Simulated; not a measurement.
# HfO2: field gradients as cell or settings change, part 3 of 4

Aim: follow the field gradients at the nuclei of HfO2 through further changes. The cell is a structure deposited in the COD. Its positions were relaxed in an earlier run. Planned: ions relaxed at fixed cell; a check of preconditioner with grid with lower_state_search; functional r2SCAN at the relaxed positions; a check of xc.

DFT, PBE, plane-wave PAW, default files, scalar-relativistic, frozen cores, as far as a step names no other. Earlier steps stand in the parts before.

## 4. Functional r2SCAN at the relaxed positions

input.yaml

```yaml
crystal:
  lattice:
    - [5.0598, 0.0, 0.0]
    - [0.0, 10.0172, 0.0]
    - [0.0, 0.0, 5.2276]
  atoms:
    - { symbol: Hf, position: [0.7451453815, 0.8845374889, 0.9648639292] }
    - { symbol: Hf, position: [0.2451453815, 0.6154625111, 0.0351360708] }
    - { symbol: Hf, position: [0.2548546185, 0.3845374889, 0.5351360708] }
    - { symbol: Hf, position: [0.7548546185, 0.1154625111, 0.4648639292] }
    - { symbol: Hf, position: [0.2548546185, 0.1154625111, 0.0351360708] }
    - { symbol: Hf, position: [0.7548546185, 0.3845374889, 0.9648639292] }
    - { symbol: Hf, position: [0.7451453815, 0.6154625111, 0.4648639292] }
    - { symbol: Hf, position: [0.2451453815, 0.8845374889, 0.5351360708] }
    - { symbol: O, position: [0.8705074914, 0.7907433626, 0.62401653] }
    - { symbol: O, position: [0.3705074914, 0.7092566374, 0.37598347] }
    - { symbol: O, position: [0.1294925086, 0.2907433626, 0.87598347] }
    - { symbol: O, position: [0.6294925086, 0.2092566374, 0.12401653] }
    - { symbol: O, position: [0.1294925086, 0.2092566374, 0.37598347] }
    - { symbol: O, position: [0.6294925086, 0.2907433626, 0.62401653] }
    - { symbol: O, position: [0.8705074914, 0.7092566374, 0.12401653] }
    - { symbol: O, position: [0.3705074914, 0.7907433626, 0.87598347] }
    - { symbol: O, position: [0.5028771638, 0.9764425996, 0.2617206517] }
    - { symbol: O, position: [0.0028771638, 0.5235574004, 0.7382793483] }
    - { symbol: O, position: [0.4971228362, 0.4764425996, 0.2382793483] }
    - { symbol: O, position: [0.9971228362, 0.0235574004, 0.7617206517] }
    - { symbol: O, position: [0.4971228362, 0.0235574004, 0.7382793483] }
    - { symbol: O, position: [0.9971228362, 0.4764425996, 0.2617206517] }
    - { symbol: O, position: [0.5028771638, 0.5235574004, 0.7617206517] }
    - { symbol: O, position: [0.0028771638, 0.9764425996, 0.2382793483] }
kpoints:
  mp_grid: { grid: [5, 3, 5] }
scf:
  occupations: { method: fermi_dirac, width: 0.02 }
hamiltonian:
  xc: r2scan
  pseudopotentials: { kind: paw, frozen_core: stored }
output:
  forces: true
  stress: true
  populations: true
  efg: { quadrupole_moments_barn: { Hf: 3.365, O: -0.02558 } }
```

The run is started by

```
dft run input.yaml --threads 4 --pin off --max-ram 8192MiB --backend cpu --events-out ev --progress --plain --runs-dir out
```

The program printed:

```text
Warning: RAYON_NUM_THREADS=4 ignored (pool sized by the plan → 4); use --threads N
Hf: output.efg is read without spin–orbit coupling, which moves field gradients at and beside such atoms by some per cent and up to a factor of two; PAW files take it under magnetization.noncollinear and magnetization.spin_orbit
Engine: dft, x86_64-unknown-linux-gnu
Pseudopotentials: kind: paw
Pseudopotential: Hf, paw, valence charge 26, recommended cutoff 500 eV (meta_gga), Hf.paw
Pseudopotential: O, paw, valence charge 6, recommended cutoff 500 eV (meta_gga), O.paw
Functional definition: r2SCAN
  parameter k0 = 0.174
  parameter k1 = 0.065
  parameter a1 = 4.9479
  exchange = r2scan_x(k0 = k0, k1 = k1, a1 = a1)
  correlation = r2scan_c
Crystal: 24 atoms, lattice volume = 264.961 Å³
Basis set: ecut = 500 eV, 6753 PW (Γ), exchange–correlation on 160×300×160 points (64 copies of the dense FFT grid, shifted against one another)
Bands: 183, of which v1, the nominal top of the filled ones, is band 152 counted from 1 (151 counted from 0)
Symmetry: 8 space group operations
Space group: Pbca (ITA 61), of the structure as read, at distance tolerance 6.4e-5 Å
k-points: 18 of 75
Non-local potential: Hf, projectors of the file, l = 0: 3, l = 1: 2, l = 2: 2, l = 3: 3
Non-local potential: O, projectors of the file, l = 0: 2, l = 1: 2, l = 2: 1
PAW form: soft (Blöchl's): semilocal exchange-correlation on the pseudo side does not see the compensation charge
PAW frozen core: Hf, as the file was generated: the input asks for it (`frozen_core: stored`)
PAW frozen core: O, as the file was generated: the input asks for it (`frozen_core: stored`)
PAW one-centre angular grid: Hf, 974 points (default); XC on 160 Gauss nodes
PAW one-centre angular grid: O, 302 points (default); XC on 160 Gauss nodes
Initial density: superposition of atomic densities (neutral atoms: chi_scale 0, normalization atom), corrected by the library's trained network
Initial wavefunctions: pseudopotential atomic-orbital guess
Functional: x = r2scan, c = r2scan; τ floored in thin density (d = 2e-4 eV/Å³)
SCF iter   1: F=—  HF=-135010.704996 eV  |F-HF|=—  |Δ(HF+E_count)|=         —  Δρ=1.13e-2  dr2=2.92e-1  dr2_τ=1.69e0  ethr=1.77e-3  ⟨swp⟩=5.9  Hψ=10142  notcnv=0  defer=259
preconditioner: auto → Resta (q_TF=auto, 2.792 Å⁻¹)  ε∞=5.1  [insulator: Δε(μ)=5.050 eV  Ē_g=19.186 eV  σ=0.020 eV  W_gap=1.00  n_scr=104 (ndim 8)  ℏωp=38.7 eV  f_vac=0.027  D(μ)=0.00/eV (n_scr^D=0)  ε∞_Penn≈5.1]
SCF iter   2: F=—  HF=-135011.116797 eV  |F-HF|=—  |Δ(HF+E_count)|=   4.12e-1  Δρ=5.82e-3  dr2=6.88e-2  dr2_τ=1.11e-2  ethr=9.61e-5  ⟨swp⟩=2.0  Hψ=6651  notcnv=0  defer=441
SCF iter   3: F=—  HF=-135011.111351 eV  |F-HF|=—  |Δ(HF+E_count)|=   5.45e-3  Δρ=3.55e-3  dr2=1.46e-2  dr2_τ=3.34e-3  ethr=2.26e-5  ⟨swp⟩=2.0  Hψ=4842  notcnv=0  defer=441
SCF iter   4: F=—  HF=-135011.111519 eV  |F-HF|=—  |Δ(HF+E_count)|=   1.68e-4  Δρ=9.29e-4  dr2=1.84e-3  dr2_τ=3.26e-4  ethr=4.79e-6  ⟨swp⟩=2.0  Hψ=4825  notcnv=0  defer=441
SCF iter   5: F=—  HF=-135011.111556 eV  |F-HF|=—  |Δ(HF+E_count)|=   3.67e-5  Δρ=2.22e-4  dr2=6.83e-5  dr2_τ=1.49e-5  ethr=6.04e-7  ⟨swp⟩=2.0  Hψ=5445  notcnv=0  defer=441
SCF iter   6: F=—  HF=-135011.111139 eV  |F-HF|=—  |Δ(HF+E_count)|=   4.17e-4  Δρ=8.67e-5  dr2=1.71e-5  dr2_τ=3.01e-6  ethr=2.25e-8  ⟨swp⟩=2.0  Hψ=5013  notcnv=0  defer=441
SCF iter   7: F=—  HF=-135011.111141 eV  |F-HF|=—  |Δ(HF+E_count)|=   1.75e-6  Δρ=1.82e-5  dr2=6.40e-7  dr2_τ=8.61e-8  ethr=5.62e-9  ⟨swp⟩=2.0  Hψ=5013  notcnv=0  defer=441
SCF iter   8: F=—  HF=-135011.111141 eV  |F-HF|=—  |Δ(HF+E_count)|=   2.91e-7  Δρ=6.14e-6  dr2=1.01e-7  dr2_τ=9.16e-9  ethr=3.29e-11  ⟨swp⟩=10.1  Hψ=14834  notcnv=0
SCF iter   9: F=-135011.111141 eV  HF=-135011.111141 eV  |F-HF|=3.03e-9  |Δ(HF+E_count)|=   6.43e-9  Δρ=1.06e-6  dr2=2.61e-9  dr2_τ=3.11e-10  ethr=3.29e-11  ⟨swp⟩=4.1  Hψ=10439  notcnv=0
SCF 1 converged in 9 iterations: F = -135011.111141 eV  dr2 = 2.61e-9
SCF converged after 9 iterations
Free energy (F): -135011.111141 eV
Harris-Foulkes:  -135011.111141 eV  (|F-HF|=3.03e-9)
Internal energy: -135011.111141 eV  (E = F + TS)
E sigma→0 (E₀):  -135011.111141 eV
Fermi energy:    16.992132 eV
--- Per-component energies (eV) ---
  E_band       = 69.926123
  E_kinetic    = 6199.817289
  E_local      = -46809.892589  (includes V_loc(G=0)·N_el)
  E_nonlocal   = -9213.521885
  E_hartree    = 21462.902752
  E_xc         = -3448.455015
  E_vxc        = -4042.988977  (∫ρ·V_xc dr)
  E_paw        = -58176.626231  (= ΣΔE_a)
  E_vpaw       = 10789.403302  (= ΣTr[D̂ρ^β])
  E_aug_tail   = 0.016816  (compensation charges beyond the density's cutoff)
  E_vtau       = 221.282002  (kinetic-family band-sum trace: ∫τ·v_τ [+ j·A + Jᵃ·Aᵃ] dr)
  E_ewald      = -45025.352279
  E_smearing   = -0.000000  (= −TS)
  E_closure    = 0.000000  (closes the sum)
  Σ components = -135011.111141   (vs F -135011.111141, Δ=0.00e0)
--- Forces (eV/Å), atoms counted from 1 ---
  atom   1  Hf    -0.00289316    -0.00327824    -0.00113736
  atom   2  Hf    -0.00289316     0.00327824     0.00113736
  atom   3  Hf     0.00289316    -0.00327824     0.00113736
  atom   4  Hf     0.00289316     0.00327824    -0.00113736
  atom   5  Hf     0.00289316     0.00327824     0.00113736
  atom   6  Hf     0.00289316    -0.00327824    -0.00113736
  atom   7  Hf    -0.00289316     0.00327824    -0.00113736
  atom   8  Hf    -0.00289316    -0.00327824     0.00113736
  atom   9  O      0.00345050    -0.03602390     0.02725152
  atom  10  O      0.00345050     0.03602390    -0.02725152
  atom  11  O     -0.00345050    -0.03602390    -0.02725152
  atom  12  O     -0.00345050     0.03602390     0.02725152
  atom  13  O     -0.00345050     0.03602390    -0.02725152
  atom  14  O     -0.00345050    -0.03602390     0.02725152
  atom  15  O      0.00345050     0.03602390     0.02725152
  atom  16  O      0.00345050    -0.03602390    -0.02725152
  atom  17  O     -0.01090075     0.05179049    -0.00943312
  atom  18  O     -0.01090075    -0.05179049     0.00943312
  atom  19  O      0.01090075     0.05179049     0.00943312
  atom  20  O      0.01090075    -0.05179049    -0.00943312
  atom  21  O      0.01090075    -0.05179049     0.00943312
  atom  22  O      0.01090075     0.05179049    -0.00943312
  atom  23  O     -0.01090075    -0.05179049    -0.00943312
  atom  24  O     -0.01090075     0.05179049     0.00943312
  max |Σ_I F_I| component: 1.39e-17 eV/Å
--- Stress (GPa, compression-positive) ---
       -0.047626       0.000000       0.000000
        0.000000      -0.580393       0.000000
        0.000000       0.000000       0.024723
  P = ⅓ Tr σ = -0.2011 GPa (-2.011 kbar)
--- PAW observables at the nuclei: V_zz in 10²¹ V/m², potentials from the cell's mean, atoms counted from 1 ---
  atom   1  Hf V_zz =   +11.049493   η = 0.2515   by run symmetry: allowed   C_q = +899.0457 MHz
            electrostatic potential = -14181.190724 V   contact ρ = none
  atom   2  Hf V_zz =   +11.049493   η = 0.2515   by run symmetry: allowed   C_q = +899.0457 MHz
            electrostatic potential = -14181.190724 V   contact ρ = none
  atom   3  Hf V_zz =   +11.049493   η = 0.2515   by run symmetry: allowed   C_q = +899.0457 MHz
            electrostatic potential = -14181.190724 V   contact ρ = none
  atom   4  Hf V_zz =   +11.049493   η = 0.2515   by run symmetry: allowed   C_q = +899.0457 MHz
            electrostatic potential = -14181.190724 V   contact ρ = none
  atom   5  Hf V_zz =   +11.049493   η = 0.2515   by run symmetry: allowed   C_q = +899.0457 MHz
            electrostatic potential = -14181.190724 V   contact ρ = none
  atom   6  Hf V_zz =   +11.049493   η = 0.2515   by run symmetry: allowed   C_q = +899.0457 MHz
            electrostatic potential = -14181.190724 V   contact ρ = none
  atom   7  Hf V_zz =   +11.049493   η = 0.2515   by run symmetry: allowed   C_q = +899.0457 MHz
            electrostatic potential = -14181.190724 V   contact ρ = none
  atom   8  Hf V_zz =   +11.049493   η = 0.2515   by run symmetry: allowed   C_q = +899.0457 MHz
            electrostatic potential = -14181.190724 V   contact ρ = none
  atom   9  O  V_zz =    -3.030537   η = 0.4882   by run symmetry: allowed   C_q = +1.8745 MHz
            electrostatic potential = -631.460709 V   contact ρ = none
  atom  10  O  V_zz =    -3.030537   η = 0.4882   by run symmetry: allowed   C_q = +1.8745 MHz
            electrostatic potential = -631.460709 V   contact ρ = none
  atom  11  O  V_zz =    -3.030537   η = 0.4882   by run symmetry: allowed   C_q = +1.8745 MHz
            electrostatic potential = -631.460709 V   contact ρ = none
  atom  12  O  V_zz =    -3.030537   η = 0.4882   by run symmetry: allowed   C_q = +1.8745 MHz
            electrostatic potential = -631.460709 V   contact ρ = none
  atom  13  O  V_zz =    -3.030537   η = 0.4882   by run symmetry: allowed   C_q = +1.8745 MHz
            electrostatic potential = -631.460709 V   contact ρ = none
  atom  14  O  V_zz =    -3.030537   η = 0.4882   by run symmetry: allowed   C_q = +1.8745 MHz
            electrostatic potential = -631.460709 V   contact ρ = none
  atom  15  O  V_zz =    -3.030537   η = 0.4882   by run symmetry: allowed   C_q = +1.8745 MHz
            electrostatic potential = -631.460709 V   contact ρ = none
  atom  16  O  V_zz =    -3.030537   η = 0.4882   by run symmetry: allowed   C_q = +1.8745 MHz
            electrostatic potential = -631.460709 V   contact ρ = none
  atom  17  O  V_zz =    -1.619277   η = 0.6592   by run symmetry: allowed   C_q = +1.0016 MHz
            electrostatic potential = -631.083542 V   contact ρ = none
  atom  18  O  V_zz =    -1.619277   η = 0.6592   by run symmetry: allowed   C_q = +1.0016 MHz
            electrostatic potential = -631.083542 V   contact ρ = none
  atom  19  O  V_zz =    -1.619277   η = 0.6592   by run symmetry: allowed   C_q = +1.0016 MHz
            electrostatic potential = -631.083542 V   contact ρ = none
  atom  20  O  V_zz =    -1.619277   η = 0.6592   by run symmetry: allowed   C_q = +1.0016 MHz
            electrostatic potential = -631.083542 V   contact ρ = none
  atom  21  O  V_zz =    -1.619277   η = 0.6592   by run symmetry: allowed   C_q = +1.0016 MHz
            electrostatic potential = -631.083542 V   contact ρ = none
  atom  22  O  V_zz =    -1.619277   η = 0.6592   by run symmetry: allowed   C_q = +1.0016 MHz
            electrostatic potential = -631.083542 V   contact ρ = none
  atom  23  O  V_zz =    -1.619277   η = 0.6592   by run symmetry: allowed   C_q = +1.0016 MHz
            electrostatic potential = -631.083542 V   contact ρ = none
  atom  24  O  V_zz =    -1.619277   η = 0.6592   by run symmetry: allowed   C_q = +1.0016 MHz
            electrostatic potential = -631.083542 V   contact ρ = none
--- Band table (eV; the first three rows and the last of 18) ---
  k-point 0: bands = ["-47.2849", "-47.2791", "-47.2695", "-47.2637", "-47.2632", "-47.2629", "-47.2619", "-47.2617", "-15.6898", "-15.6602", "-15.6579", "-15.5951", "-15.5499", "-15.4778", "-15.4496", "-15.4055", "-15.3953", "-15.3661", "-15.3526", "-15.3267", "-15.3227", "-15.3126", "-15.2943", "-15.2941", "-15.2876", "-15.2704", "-15.2517", "-15.2334", "-15.2032", "-15.1775", "-15.1718", "-15.1592", "-4.4972", "-3.8921", "-3.1613", "-3.0150", "-2.9414", "-2.9300", "-2.9051", "-2.8544", "-2.8430", "-2.4828", "-2.3873", "-2.3720", "-2.3099", "-2.2662", "-2.2259", "-2.1579", "4.3453", "4.3514", "4.3530", "4.3542", "4.3615", "4.3619", "4.3637", "4.3658", "4.3658", "4.3671", "4.3691", "4.3701", "4.3726", "4.3754", "4.3772", "4.3784", "4.3788", "4.3794", "4.3801", "4.3806", "4.3838", "4.3844", "4.3865", "4.3880", "4.3895", "4.3899", "4.3907", "4.3909", "4.3911", "4.3924", "4.3932", "4.3942", "4.3969", "4.3983", "4.3994", "4.4005", "4.4035", "4.4072", "4.4081", "4.4084", "4.4086", "4.4109", "4.4134", "4.4151", "4.4151", "4.4176", "4.4197", "4.4227", "4.4237", "4.4397", "4.4421", "4.4482", "4.4526", "4.4533", "4.4694", "4.5171", "9.1797", "9.2210", "9.2744", "9.3412", "9.4321", "9.8401", "9.9754", "10.0249", "10.3339", "10.3384", "10.5727", "10.7914", "10.9636", "11.0557", "11.1971", "11.3262", "11.3491", "11.4585", "11.4841", "11.7579", "11.8000", "12.1299", "12.2826", "12.4057", "12.4246", "12.4926", "12.6120", "12.7472", "12.7569", "12.7988", "13.0239", "13.2010", "13.3032", "13.3306", "13.4262", "13.6422", "13.6860", "13.7490", "13.8319", "13.8719", "13.8862", "14.0915", "14.2696", "14.3877", "14.4193", "14.4655", "14.5417", "14.5722", "19.6598", "20.0937", "20.1884", "20.3548", "20.4518", "20.4894", "20.7228", "20.8094", "20.8556", "20.9046", "21.0885", "21.1454", "21.3534", "21.5926", "21.6520", "21.7089", "21.9022", "21.9663", "22.0714", "22.7207", "22.7323", "22.7771", "22.7807", "22.8043", "22.8365", "23.1554", "23.3253", "23.5761", "23.6099", "23.6426", "23.7605"]
[... 3 lines left out ...]
--- Löwdin populations: 24 sites ---
  site symbol       q [e]
     0     Hf     24.4821
     1     Hf     24.4821
     2     Hf     24.4821
     3     Hf     24.4821
     4     Hf     24.4821
     5     Hf     24.4821
     6     Hf     24.4821
     7     Hf     24.4821
     8      O      6.7128
     9      O      6.7128
    10      O      6.7128
    11      O      6.7128
    12      O      6.7128
    13      O      6.7128
    14      O      6.7128
    15      O      6.7128
    16      O      6.7068
    17      O      6.7068
    18      O      6.7068
    19      O      6.7068
    20      O      6.7068
    21      O      6.7068
    22      O      6.7068
    23      O      6.7068
  spilling = 0.002587 (of n_electrons = 304.000000)
```

Run time: 14 s. Hardware: 4 threads of AMD EPYC 9R45 (Zen 5), shared host; peak memory 2.3 GiB.

State: gap on the mesh 4.86 eV, largest force 0.054 eV/Å, pressure -0.2 GPa.

Beside the values of step 2 (V_zz in 10²¹ V/m²):

```csv
site,atoms,"V_zz, PBE, rigid cores","V_zz, r2SCAN, rigid cores","η, PBE, rigid cores","η, r2SCAN, rigid cores"
Hf,"1, 2, 3, …",10.88,11.05,0.23,0.25
O9,"9, 10, 11, …",-2.94,-3.03,0.48,0.49
O17,"17, 18, 19, …",-1.53,-1.62,0.69,0.66
```

The sizes of the gradients above 0.15 moved by 3 % in the median, 6 % at the site that moves most (small gradients counted from 0.15; O17, -1.53 to -1.62). The cutoff follows the datasets, from 420 to 500 eV. With rigid cores the core electrons don't respond to the crystal's field.

(Continued in part 4 of 4.)
